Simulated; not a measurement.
# Ta3N5: field gradients as cell or settings change, part 2 of 4

Aim: follow the field gradients at the nuclei of Ta3N5 through further changes. The cell is a refined structure from the COD. Its positions were relaxed in an earlier run. Planned: z stretched by -2 %, ions relaxed; z stretched by -1 %, ions relaxed; z stretched by +1 %, ions relaxed; z stretched by +2 %, ions relaxed.

DFT, PBE, plane-wave PAW, default files, scalar-relativistic, frozen cores.

**3. Z stretched by -1 %, ions relaxed**

File input.yaml:

```yaml
crystal:
  lattice:
    - [1.9431, -5.1059, 0.0]
    - [1.9431, 5.1059, 0.0]
    - [0.0, 0.0, 10.159776]
  atoms:
    - { symbol: Ta, position: [0.801666656, 0.198333344, 0.75] }
    - { symbol: Ta, position: [0.198333344, 0.801666656, 0.25] }
    - { symbol: Ta, position: [0.8662592715, 0.1337407285, 0.0596729627] }
    - { symbol: Ta, position: [0.1337407285, 0.8662592715, 0.5596729627] }
    - { symbol: Ta, position: [0.1337407285, 0.8662592715, 0.9403270373] }
    - { symbol: Ta, position: [0.8662592715, 0.1337407285, 0.4403270373] }
    - { symbol: "N", position: [0.2363285844, 0.7636714156, 0.75] }
    - { symbol: "N", position: [0.7636714156, 0.2363285844, 0.25] }
    - { symbol: "N", position: [0.9530199981, 0.0469800019, 0.6200413423] }
    - { symbol: "N", position: [0.0469800019, 0.9530199981, 0.1200413423] }
    - { symbol: "N", position: [0.0469800019, 0.9530199981, 0.3799586577] }
    - { symbol: "N", position: [0.9530199981, 0.0469800019, 0.8799586577] }
    - { symbol: "N", position: [0.6905137286, 0.3094862714, 0.5733712428] }
    - { symbol: "N", position: [0.3094862714, 0.6905137286, 0.0733712428] }
    - { symbol: "N", position: [0.3094862714, 0.6905137286, 0.4266287572] }
    - { symbol: "N", position: [0.6905137286, 0.3094862714, 0.9266287572] }
kpoints:
  mp_grid: { grid: [8, 8, 3] }
scf:
  occupations: { method: fermi_dirac, width: 0.02 }
hamiltonian:
  xc: pbe
  pseudopotentials: { kind: paw, frozen_core: stored }
output:
  forces: true
  stress: true
  populations: true
  efg: { quadrupole_moments_barn: { Ta: 3.17, "N": 0.02044 } }
relax:
  f_tol: 0.02
  max_steps: 60
```

Started as:

```sh
dft run input.yaml --threads 4 --pin off --max-ram 8192MiB --backend cpu --events-out ev --progress --plain --runs-dir out
```

Log:

```text
Warning: output.stress: scf.convergence.dr2_threshold = 1e-7 eV (the SCF's general default) is looser than the 1.6e-9 eV advised for a printed stress (1e-10 eV for each atom of the cell: 16). What an SCF threshold leaves in a stress goes as its square root, and in the free energy as the threshold itself, and one threshold admits the most on a small cell: of the crystals measured, under no hybrid functional and no lock of the moments, on runs that ended without the residual-converged pass, on stresses that held no estimate of that error, the worst erred by over 100 MPa in a component at 1e-7 eV an atom and by under 5 at 1e-10. Every solve of this run answers to scf.convergence.dr2_threshold, and the tensor of one is reported: a single SCF on the reported geometry and on this run's grids (its basis.xc_grid and basis.ecutrho_ratio typed), with scf.convergence.dr2_threshold at 1.6e-9 eV or tighter, prints it and tightens no other solve. Else set scf.convergence.dr2_threshold to 1.6e-9 eV or tighter. The threshold is an SCF's pass mark: one that does not reach it within its budget of iterations ends unconverged, or closes short of it on a stop that the run arms, and scf.convergence.dr2_threshold's page says what that costs each kind of run
Warning: RAYON_NUM_THREADS=4 ignored (pool sized by the plan → 4); use --threads N
Ta: output.efg is read without spin–orbit coupling, which moves field gradients at and beside such atoms by some per cent and up to a factor of two; PAW files take it under magnetization.noncollinear and magnetization.spin_orbit
Engine: dft, x86_64-unknown-linux-gnu
Pseudopotentials: kind: paw
Pseudopotential: Ta, paw, valence charge 13, recommended cutoff 420 eV (normal), Ta.paw
Pseudopotential: N, paw, valence charge 5, recommended cutoff 420 eV (normal), N.paw
Functional definition: PBE
  parameter kappa = 0.804
  parameter beta = 0.06672455060314922
  exchange = pbe_x(kappa = kappa, mu = beta*pi^2/3)
  correlation = pbe_c(beta = beta)
Crystal: 16 atoms, lattice volume = 201.596 Å³
Basis set: ecut = 420 eV, 3955 PW (Γ), exchange–correlation on 80×80×144 points (8 copies of the dense FFT grid, shifted against one another)
Bands: 80, of which v1, the nominal top of the filled ones, is band 64 counted from 1 (63 counted from 0)
Symmetry: 8 space group operations
Space group: Cmcm (ITA 63), of the structure as read, at distance tolerance 5.9e-5 Å
k-points: 42 of 192
Non-local potential: Ta, projectors of the file, l = 0: 3, l = 1: 2, l = 2: 2, l = 3: 1
Non-local potential: N, projectors of the file, l = 0: 2, l = 1: 2, l = 2: 1
PAW form: soft (Blöchl's): semilocal exchange-correlation on the pseudo side does not see the compensation charge
PAW one-centre angular grid: Ta, 590 points (default); XC on 64 Gauss nodes
PAW one-centre angular grid: N, 110 points (default); XC on 64 Gauss nodes
Initial density: superposition of atomic densities (neutral atoms: chi_scale 0, normalization atom), corrected by the library's trained network
Initial wavefunctions: pseudopotential atomic-orbital guess
Functional: x = pbe(κ = 0.804, μ = 0.2195149727645171), c = pbe(β = 0.06672455060314922)
SCF iter   1: F=—  HF=-63450.106302 eV  |F-HF|=—  |Δ(HF+E_count)|=         —  Δρ=7.39e-3  dr2=9.70e-2  ethr=1.77e-3  ⟨swp⟩=7.0  Hψ=12676  notcnv=0  defer=109
preconditioner: auto → Resta (q_TF=auto, 2.529 Å⁻¹)  ε∞=7.1  [insulator: Δε(μ)=1.343 eV  Ē_g=9.435 eV  σ=0.020 eV  W_gap=1.00  n_scr=48 (ndim 8)  ℏωp=23.4 eV  f_vac=0.061  D(μ)=0.00/eV (n_scr^D=0)  ε∞_Penn≈7.1]
SCF iter   2: F=—  HF=-63450.088453 eV  |F-HF|=—  |Δ(HF+E_count)|=   1.78e-2  Δρ=3.51e-3  dr2=1.14e-2  ethr=7.58e-5  ⟨swp⟩=2.3  Hψ=5562  notcnv=0  defer=406
SCF iter   3: F=—  HF=-63450.088600 eV  |F-HF|=—  |Δ(HF+E_count)|=   1.47e-4  Δρ=1.62e-3  dr2=3.22e-3  ethr=8.87e-6  ⟨swp⟩=2.2  Hψ=4323  notcnv=0  defer=406
SCF iter   4: F=—  HF=-63450.088762 eV  |F-HF|=—  |Δ(HF+E_count)|=   1.62e-4  Δρ=2.52e-4  dr2=1.13e-4  ethr=2.52e-6  ⟨swp⟩=2.0  Hψ=4623  notcnv=0  defer=406
SCF iter   5: F=—  HF=-63450.088804 eV  |F-HF|=—  |Δ(HF+E_count)|=   4.23e-5  Δρ=1.28e-4  dr2=4.81e-5  ethr=8.84e-8  ⟨swp⟩=2.0  Hψ=4634  notcnv=0  defer=406
SCF iter   6: F=-63450.088812 eV  HF=-63450.088810 eV  |F-HF|=1.32e-6  |Δ(HF+E_count)|=   5.96e-6  Δρ=4.24e-5  dr2=4.47e-6  ethr=7.81e-9  ⟨swp⟩=3.0  Hψ=12535  notcnv=0
SCF 1 converged in 6 iterations: F = -63450.088812 eV  dr2 = 4.47e-6
relax step   1: F+E_penalty+E_count = -63450.08881178 eV  Δ(F+E_penalty+E_count) = +0.000e0 eV  max|allowed force component| = 1.288e-1 eV/Å  Δτ_max = 0.0000 Å  (6 SCF iters, dr2 threshold 1.00e-5 eV, accepted)
Initial density: handed on by an earlier stage of this run
Initial wavefunctions: those handed on with the density
iter 1 solved again at ethr=2.55e-6 eV; its pass at ethr=3.10e-3 eV (dr2=3.26e-3 eV) is discarded
SCF iter   1: F=—  HF=-63450.094909 eV  |F-HF|=—  |Δ(HF+E_count)|=         —  Δρ=1.43e-3  dr2=3.19e-3  ethr=2.55e-6  ⟨swp⟩=2.0  Hψ=9644  notcnv=0  defer=407
preconditioner: auto → Resta (q_TF=auto, 2.529 Å⁻¹)  ε∞=7.2  [insulator: Δε(μ)=1.240 eV  Ē_g=9.381 eV  σ=0.020 eV  W_gap=1.00  n_scr=48 (ndim 8)  ℏωp=23.4 eV  f_vac=0.061  D(μ)=0.00/eV (n_scr^D=0)  ε∞_Penn≈7.2]
SCF iter   2: F=—  HF=-63450.094252 eV  |F-HF|=—  |Δ(HF+E_count)|=   6.56e-4  Δρ=6.86e-4  dr2=7.41e-4  ethr=2.49e-6  ⟨swp⟩=2.0  Hψ=4359  notcnv=0  defer=407
SCF iter   3: F=—  HF=-63450.094034 eV  |F-HF|=—  |Δ(HF+E_count)|=   2.19e-4  Δρ=2.97e-4  dr2=1.57e-4  ethr=5.79e-7  ⟨swp⟩=2.0  Hψ=4120  notcnv=0  defer=407
SCF iter   4: F=—  HF=-63450.094004 eV  |F-HF|=—  |Δ(HF+E_count)|=   2.92e-5  Δρ=5.46e-5  dr2=7.03e-6  ethr=1.22e-7  ⟨swp⟩=2.0  Hψ=4569  notcnv=0  defer=407
SCF iter   5: F=—  HF=-63450.094006 eV  |F-HF|=—  |Δ(HF+E_count)|=   1.51e-6  Δρ=2.02e-5  dr2=1.15e-6  ethr=8.10e-10  ⟨swp⟩=5.0  Hψ=12818  notcnv=0
SCF iter   6: F=-63450.094006 eV  HF=-63450.094006 eV  |F-HF|=6.88e-8  |Δ(HF+E_count)|=   2.38e-7  Δρ=1.17e-5  dr2=3.69e-7  ethr=8.10e-10  ⟨swp⟩=4.9  Hψ=10588  notcnv=0
SCF 2 converged in 6 iterations: F = -63450.094006 eV  dr2 = 3.69e-7
relax step   2: F+E_penalty+E_count = -63450.09400604 eV  Δ(F+E_penalty+E_count) = -5.194e-3 eV  max|allowed force component| = 4.185e-2 eV/Å  Δτ_max = 0.0102 Å  (6 SCF iters, dr2 threshold 1.04e-6 eV, accepted)
SCF iter   1: F=—  HF=-63450.094437 eV  |F-HF|=—  |Δ(HF+E_count)|=         —  Δρ=3.45e-4  dr2=1.33e-4  ethr=1.60e-6  ⟨swp⟩=2.0  Hψ=6130  notcnv=0  defer=407
preconditioner: auto → Resta (q_TF=auto, 2.529 Å⁻¹)  ε∞=7.2  [insulator: Δε(μ)=1.250 eV  Ē_g=9.384 eV  σ=0.020 eV  W_gap=1.00  n_scr=48 (ndim 8)  ℏωp=23.4 eV  f_vac=0.061  D(μ)=0.00/eV (n_scr^D=0)  ε∞_Penn≈7.2]
SCF iter   2: F=—  HF=-63450.094422 eV  |F-HF|=—  |Δ(HF+E_count)|=   1.48e-5  Δρ=1.90e-4  dr2=4.12e-5  ethr=1.04e-7  ⟨swp⟩=1.1  Hψ=3872  notcnv=0  defer=407
SCF iter   3: F=—  HF=-63450.094333 eV  |F-HF|=—  |Δ(HF+E_count)|=   8.91e-5  Δρ=7.53e-5  dr2=1.24e-5  ethr=3.22e-8  ⟨swp⟩=2.0  Hψ=4479  notcnv=0  defer=407
SCF iter   4: F=—  HF=-63450.094331 eV  |F-HF|=—  |Δ(HF+E_count)|=   2.03e-6  Δρ=1.42e-5  dr2=2.68e-7  ethr=9.66e-9  ⟨swp⟩=2.0  Hψ=4394  notcnv=0  defer=407
SCF iter   5: F=-63450.094331 eV  HF=-63450.094331 eV  |F-HF|=1.75e-10  |Δ(HF+E_count)|=   1.07e-7  Δρ=2.99e-6  dr2=2.33e-8  ethr=7.81e-11  ⟨swp⟩=5.0  Hψ=12184  notcnv=0
SCF 3 converged in 5 iterations: F = -63450.094331 eV  dr2 = 2.33e-8
relax step   3: F+E_penalty+E_count = -63450.09433101 eV  Δ(F+E_penalty+E_count) = -3.250e-4 eV  max|allowed force component| = 1.658e-2 eV/Å  Δτ_max = 0.0027 Å  (5 SCF iters, accepted)
NSCF: frozen V_eff on 42 k-points
the band table was solved once a step of the walk had ended and its energy, with any forces and stress, was formed, with the checks that follow a solve (16558 applications of the Hamiltonian). They found nothing against the state; the energy, forces and stress were not computed again (output.eigenvalues in the input reference)
SCF converged after 5 iterations
Free energy (F): -63450.094331 eV
Harris-Foulkes:  -63450.094331 eV  (|F-HF|=1.75e-10)
Internal energy: -63450.094331 eV  (E = F + TS)
E sigma→0 (E₀):  -63450.094331 eV
Fermi energy:    12.785132 eV
--- Per-component energies (eV) ---
  E_band       = -970.838455
  E_kinetic    = 3502.713524
  E_local      = -7418.524249  (includes V_loc(G=0)·N_el)
  E_nonlocal   = 545.045251
  E_hartree    = 2630.071985
  E_xc         = -1912.844476
  E_vxc        = -1989.106809  (∫ρ·V_xc dr)
  E_paw        = -51654.025996  (= ΣΔE_a)
  E_vpaw       = -871.112432  (= ΣTr[D̂ρ^β])
  E_aug_tail   = 0.001780  (compensation charges beyond the density's cutoff)
  E_ewald      = -9142.532151
  E_smearing   = -0.000000  (= −TS)
  E_closure    = 0.000000  (closes the sum)
  Σ components = -63450.094331   (vs F -63450.094331, Δ=0.00e0)
--- Forces (eV/Å), atoms counted from 1 ---
  atom   1  Ta    -0.00000000    -0.01656171     0.00000000
  atom   2  Ta     0.00000000     0.01656171    -0.00000000
  atom   3  Ta     0.00000000    -0.01657987     0.01594623
  atom   4  Ta    -0.00000000     0.01657987     0.01594623
  atom   5  Ta    -0.00000000     0.01657987    -0.01594623
  atom   6  Ta     0.00000000    -0.01657987    -0.01594623
  atom   7  N     -0.00000000     0.00023291     0.00000000
  atom   8  N      0.00000000    -0.00023291    -0.00000000
  atom   9  N     -0.00000000    -0.00603797     0.00795230
  atom  10  N      0.00000000     0.00603797     0.00795230
  atom  11  N      0.00000000     0.00603797    -0.00795230
  atom  12  N     -0.00000000    -0.00603797    -0.00795230
  atom  13  N     -0.00000000     0.00177171     0.00374692
  atom  14  N      0.00000000    -0.00177171     0.00374692
  atom  15  N      0.00000000    -0.00177171    -0.00374692
  atom  16  N     -0.00000000     0.00177171    -0.00374692
  max |Σ_I F_I| component: 1.73e-17 eV/Å
--- Stress (GPa, compression-positive) ---
        6.785485      -0.000000       0.000000
       -0.000000       7.011454       0.000000
        0.000000       0.000000       9.247189
  P = ⅓ Tr σ = 7.6814 GPa (76.814 kbar)
--- PAW observables at the nuclei: V_zz in 10²¹ V/m², potentials from the cell's mean, atoms counted from 1 ---
  atom   1  Ta V_zz =    -9.598775   η = 0.1018   by run symmetry: allowed   C_q = -735.7486 MHz
            electrostatic potential = -14491.466292 V   contact ρ = none
  atom   2  Ta V_zz =    -9.598775   η = 0.1018   by run symmetry: allowed   C_q = -735.7486 MHz
            electrostatic potential = -14491.466292 V   contact ρ = none
  atom   3  Ta V_zz =    +8.445280   η = 0.5748   by run symmetry: allowed   C_q = +647.3329 MHz
            electrostatic potential = -14491.732763 V   contact ρ = none
  atom   4  Ta V_zz =    +8.445280   η = 0.5748   by run symmetry: allowed   C_q = +647.3329 MHz
            electrostatic potential = -14491.732763 V   contact ρ = none
  atom   5  Ta V_zz =    +8.445280   η = 0.5748   by run symmetry: allowed   C_q = +647.3329 MHz
            electrostatic potential = -14491.732763 V   contact ρ = none
  atom   6  Ta V_zz =    +8.445280   η = 0.5748   by run symmetry: allowed   C_q = +647.3329 MHz
            electrostatic potential = -14491.732763 V   contact ρ = none
  atom   7  N  V_zz =    +0.738310   η = 0.2296   by run symmetry: allowed   C_q = +0.3649 MHz
            electrostatic potential = -522.141497 V   contact ρ = none
  atom   8  N  V_zz =    +0.738310   η = 0.2296   by run symmetry: allowed   C_q = +0.3649 MHz
            electrostatic potential = -522.141497 V   contact ρ = none
  atom   9  N  V_zz =    -2.401328   η = 0.8491   by run symmetry: allowed   C_q = -1.1868 MHz
            electrostatic potential = -522.643016 V   contact ρ = none
  atom  10  N  V_zz =    -2.401328   η = 0.8491   by run symmetry: allowed   C_q = -1.1868 MHz
            electrostatic potential = -522.643016 V   contact ρ = none
  atom  11  N  V_zz =    -2.401328   η = 0.8491   by run symmetry: allowed   C_q = -1.1868 MHz
            electrostatic potential = -522.643016 V   contact ρ = none
  atom  12  N  V_zz =    -2.401328   η = 0.8491   by run symmetry: allowed   C_q = -1.1868 MHz
            electrostatic potential = -522.643016 V   contact ρ = none
  atom  13  N  V_zz =    +0.691136   η = 0.0871   by run symmetry: allowed   C_q = +0.3416 MHz
            electrostatic potential = -522.362372 V   contact ρ = none
  atom  14  N  V_zz =    +0.691136   η = 0.0871   by run symmetry: allowed   C_q = +0.3416 MHz
            electrostatic potential = -522.362372 V   contact ρ = none
  atom  15  N  V_zz =    +0.691136   η = 0.0871   by run symmetry: allowed   C_q = +0.3416 MHz
            electrostatic potential = -522.362372 V   contact ρ = none
  atom  16  N  V_zz =    +0.691136   η = 0.0871   by run symmetry: allowed   C_q = +0.3416 MHz
            electrostatic potential = -522.362372 V   contact ρ = none
--- Band table (eV; the first three rows and the last of 42) ---
  k-point 0: bands = ["-55.9104", "-55.9095", "-55.7389", "-55.7383", "-55.7136", "-55.7133", "-22.6648", "-22.6457", "-22.6155", "-22.4926", "-22.4809", "-22.4778", "-22.4738", "-22.4357", "-22.3150", "-22.3051", "-22.2774", "-22.2688", "-22.2655", "-22.2631", "-22.2507", "-22.2110", "-22.1511", "-22.1276", "-3.4391", "-2.5364", "-2.3571", "-1.7167", "-1.6219", "-1.5247", "-1.0571", "-0.9295", "-0.7267", "-0.6545", "6.3280", "6.6962", "7.0590", "7.2019", "7.2825", "7.4789", "7.5088", "7.6134", "7.7677", "7.8590", "7.8683", "7.9248", "8.2821", "8.2987", "8.6388", "8.8717", "9.1758", "9.2568", "9.5665", "9.8166", "10.3833", "10.4258", "10.7496", "11.0626", "11.0922", "11.2122", "11.2916", "11.5749", "11.8288", "12.1230", "13.6447", "13.8610", "14.2500", "14.5973", "15.0092", "15.2216", "15.3205", "15.7759", "15.9857", "15.9909", "16.2371", "16.2440", "16.5446", "17.5566", "17.6376", "17.8332"]
  k-point 1: bands = ["-55.9101", "-55.9097", "-55.7388", "-55.7385", "-55.7136", "-55.7134", "-22.6591", "-22.6500", "-22.5992", "-22.5469", "-22.4891", "-22.4817", "-22.4357", "-22.4315", "-22.2992", "-22.2900", "-22.2863", "-22.2740", "-22.2592", "-22.2578", "-22.2525", "-22.2248", "-22.1480", "-22.1371", "-3.3009", "-2.9305", "-2.0694", "-1.8569", "-1.5161", "-1.4844", "-1.0106", "-0.8458", "-0.8450", "-0.6987", "6.5151", "6.6864", "6.8909", "7.0734", "7.2468", "7.3351", "7.3635", "7.5499", "7.7779", "7.9946", "8.0557", "8.1197", "8.2360", "8.2434", "8.5998", "8.8580", "9.0723", "9.0909", "9.9520", "10.2709", "10.4225", "10.6071", "10.7970", "10.8485", "11.0539", "11.2330", "11.4499", "11.4727", "11.5687", "11.6900", "13.7155", "13.8201", "14.4803", "14.7032", "14.8963", "14.9102", "15.4501", "15.8144", "15.8267", "15.8608", "16.1051", "16.2420", "16.9816", "17.4290", "17.7239", "17.7938"]
  k-point 2: bands = ["-55.9101", "-55.9093", "-55.7383", "-55.7378", "-55.7141", "-55.7138", "-22.6644", "-22.6488", "-22.6072", "-22.5086", "-22.4909", "-22.4875", "-22.4765", "-22.4362", "-22.3243", "-22.3125", "-22.2867", "-22.2719", "-22.2690", "-22.2589", "-22.2412", "-22.2097", "-22.1502", "-22.1315", "-3.3016", "-2.3980", "-2.2265", "-1.6166", "-1.5362", "-1.4671", "-1.0179", "-0.9278", "-0.7088", "-0.6310", "6.2184", "6.6291", "6.9138", "7.0931", "7.2363", "7.2615", "7.4036", "7.6280", "7.6911", "7.8294", "7.8651", "7.9235", "8.1801", "8.2236", "8.4040", "8.6703", "9.2735", "9.5386", "9.5652", "10.0886", "10.4687", "10.5720", "10.7833", "10.8394", "10.9634", "11.2139", "11.3280", "11.4217", "11.5885", "12.0161", "14.0947", "14.1721", "14.2200", "14.7833", "15.0915", "15.2083", "15.5430", "15.7207", "15.9082", "16.0265", "16.0666", "16.2995", "16.3877", "16.8715", "17.1297", "17.1369"]
  k-point 41: bands = ["-55.9100", "-55.9097", "-55.7305", "-55.7304", "-55.7219", "-55.7217", "-22.6731", "-22.6388", "-22.5113", "-22.5103", "-22.4941", "-22.4835", "-22.4645", "-22.4460", "-22.3505", "-22.3248", "-22.3234", "-22.3080", "-22.2308", "-22.2248", "-22.2094", "-22.1857", "-22.1804", "-22.1679", "-2.8429", "-2.6068", "-2.1672", "-1.9791", "-1.6916", "-1.5349", "-1.2820", "-1.1975", "-0.7147", "-0.6589", "6.4417", "6.6568", "6.7977", "6.8615", "7.0432", "7.2572", "7.4066", "7.4387", "7.8669", "7.9767", "8.0213", "8.2336", "8.4799", "8.5032", "9.2142", "9.3798", "9.6655", "9.7933", "9.9537", "10.0196", "10.0436", "10.0472", "10.4598", "10.6612", "10.6962", "10.8185", "10.9282", "10.9442", "11.4851", "11.6369", "13.6127", "13.9509", "14.6362", "14.9867", "15.1640", "15.1814", "15.5511", "16.0272", "16.0294", "16.0424", "16.2494", "16.4925", "16.5995", "16.7814", "17.4468", "17.7477"]
--- Relaxed structure (3 steps of the walk, 3 accepted, 0 SCFs on fresh bases) ---
  F+E_penalty+E_count = -63450.09433101 eV   max|allowed force component| = 1.658e-2 eV/Å
  atoms:
    - { symbol: Ta, position: [0.8010055212354545, 0.1989944787645454, 0.7500000000000001] }
    - { symbol: Ta, position: [0.1989944787645454, 0.8010055212354545, 0.25000000000000006] }
    - { symbol: Ta, position: [0.8663849663244891, 0.1336150336755108, 0.0598480365553676] }
    - { symbol: Ta, position: [0.1336150336755108, 0.8663849663244891, 0.5598480365553677] }
    - { symbol: Ta, position: [0.1336150336755108, 0.8663849663244891, 0.9401519634446326] }
    - { symbol: Ta, position: [0.8663849663244891, 0.1336150336755108, 0.4401519634446324] }
    - { symbol: N, position: [0.23684387545101593, 0.763156124548984, 0.7500000000000001] }
    - { symbol: N, position: [0.763156124548984, 0.23684387545101593, 0.25000000000000006] }
    - { symbol: N, position: [0.9530908647334251, 0.04690913526657475, 0.6206165847293121] }
    - { symbol: N, position: [0.04690913526657475, 0.9530908647334251, 0.12061658472931214] }
    - { symbol: N, position: [0.04690913526657475, 0.9530908647334251, 0.3793834152706879] }
    - { symbol: N, position: [0.9530908647334251, 0.04690913526657475, 0.8793834152706881] }
    - { symbol: N, position: [0.6899337211983231, 0.3100662788016769, 0.5726943012606873] }
    - { symbol: N, position: [0.3100662788016769, 0.6899337211983231, 0.07269430126068735] }
    - { symbol: N, position: [0.3100662788016769, 0.6899337211983231, 0.42730569873931284] }
    - { symbol: N, position: [0.6899337211983231, 0.3100662788016769, 0.9273056987393129] }
--- Löwdin populations: 16 sites ---
  site symbol       q [e]
     0     Ta     11.5932
     1     Ta     11.5932
     2     Ta     11.6165
     3     Ta     11.6165
     4     Ta     11.6165
     5     Ta     11.6165
     6      N      5.8299
     7      N      5.8299
     8      N      5.7244
     9      N      5.7244
    10      N      5.7244
    11      N      5.7244
    12      N      5.8120
    13      N      5.8120
    14      N      5.8120
    15      N      5.8120
  spilling = 0.004235 (of n_electrons = 128.000000)
```

Run time: 20 s. Hardware: 4 threads of Intel Xeon 6975P-C (Granite Rapids), shared host; peak memory 1.1 GiB.

Relaxation path:

| step | energy change (eV) | largest force component (eV/Å) |
| --- | --- | --- |
| 1 | 0.0000 | 0.129 |
| 2 | -0.0052 | 0.042 |
| 3 | -0.0055 | 0.017 |

Atom 15 and its like (N) moved farthest, 0.009 Å; the mean move was 0.006 Å.

State: gap on the mesh 1.25 eV, largest force 0.023 eV/Å, pressure 7.7 GPa.

Against step 2 (V_zz in 10²¹ V/m²):

| site | atoms | V_zz, step 2 | V_zz, step 3 | η, step 2 | η, step 3 |
| --- | --- | --- | --- | --- | --- |
| Ta1 | 1, 2 | -9.79 | -9.60 | 0.27 | 0.10 |
| Ta3 | 3, 4, 5, … | 8.01 | 8.45 | 0.40 | 0.57 |
| N7 | 7, 8 | 0.65 | 0.74 | 0.25 | 0.23 |
| N9 | 9, 10, 11, … | -2.35 | -2.40 | 0.94 | 0.85 |
| N13 | 13, 14, 15, … | 0.73 | 0.69 | 0.14 | 0.09 |

The sizes of the gradients above 0.15 moved by 5 % in the median, 13 % at the site that moves most (small gradients counted from 0.15; N7, 0.65 to 0.74). With rigid cores the core electrons don't respond to the crystal's field.

[end of part 2 of 4]
